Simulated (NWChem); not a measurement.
**HF/3-21G run of H2Se (hydrogen selenide)**

We compute energy and gradient of H2Se (hydrogen selenide). 

The calculation is run with NWChem 7.3.0.

4 further runs of the same task are left out: 4 set aside as unsound or not needed. Runs told in other sessions of the task aren't counted.

**What was measured.**

From NIST CCCBDB, for the gas: dipole moment 0.63 D.

The results are compared with them further down.

## 1. The structure to begin with

The species is H2Se (3 atoms), meant as a singlet with charge 0. As SMILES, `[SeH2]`. The shape is that of a PBE0-D4/def2-TZVP optimisation.

Bond lengths: Se1–H2 1.467 Å, Se1–H3 1.467 Å. Angles: H2–Se1–H3 91.2°.

## 2. Energy and forces at HF/3-21G

The input, sp.nw:

```
START sp
TITLE "H2Se hf"
memory stack 880 mb heap 220 mb global 1100 mb
charge 0

GEOMETRY noautosym nocenter noautoz
Se    0.560660   -0.274700    0.280190
H     0.045430    1.091880    0.143880
H    -0.606090   -0.817190   -0.424060
END

BASIS spherical bse
Se library 3-21G
H library 3-21G
END

SCF
thresh 1e-08
maxiter 80
noprint "final vectors analysis"
END

TASK scf gradient
```

Started as:

```console
$ nwchem sp.nw > sp.out
```

The log of the run:

```text
[...]
  functions       =    26
[...]
  wavefunction    = RHF
[...]
         Total SCF energy =  -2389.612262713499
      One-electron energy =  -3381.785776843382
      Two-electron energy =    967.389067123739
 Nuclear repulsion energy =     24.784447006145
        Time for solution =      0.5s
[...]
                         RHF ENERGY GRADIENTS
    atom               coordinates                        gradient
                 x          y          z           x          y          z
   1 Se      1.059494  -0.519108   0.529482    0.000994  -0.000488   0.000496
   2 H       0.085850   2.063354   0.271894   -0.001561  -0.002873  -0.001176
   3 H      -1.145344  -1.544265  -0.801357    0.000568   0.003361   0.000679
[...]
```

Wall time 1.1 s (1 thread of Intel Xeon 6975P-C (Granite Rapids), shared host); peak memory 0.099 GiB.

## 3. Results

Level: HF/3-21G.

| quantity | value |
| --- | --- |
| total energy | -2389.61226 Eh |
| dipole moment | 1.15 D |
| largest force on an atom | 0.179 eV/Å |

In words: Experiment gives 0.63 D for the dipole moment (NIST CCCBDB), so the computed value is 0.52 D (83 %) too high.
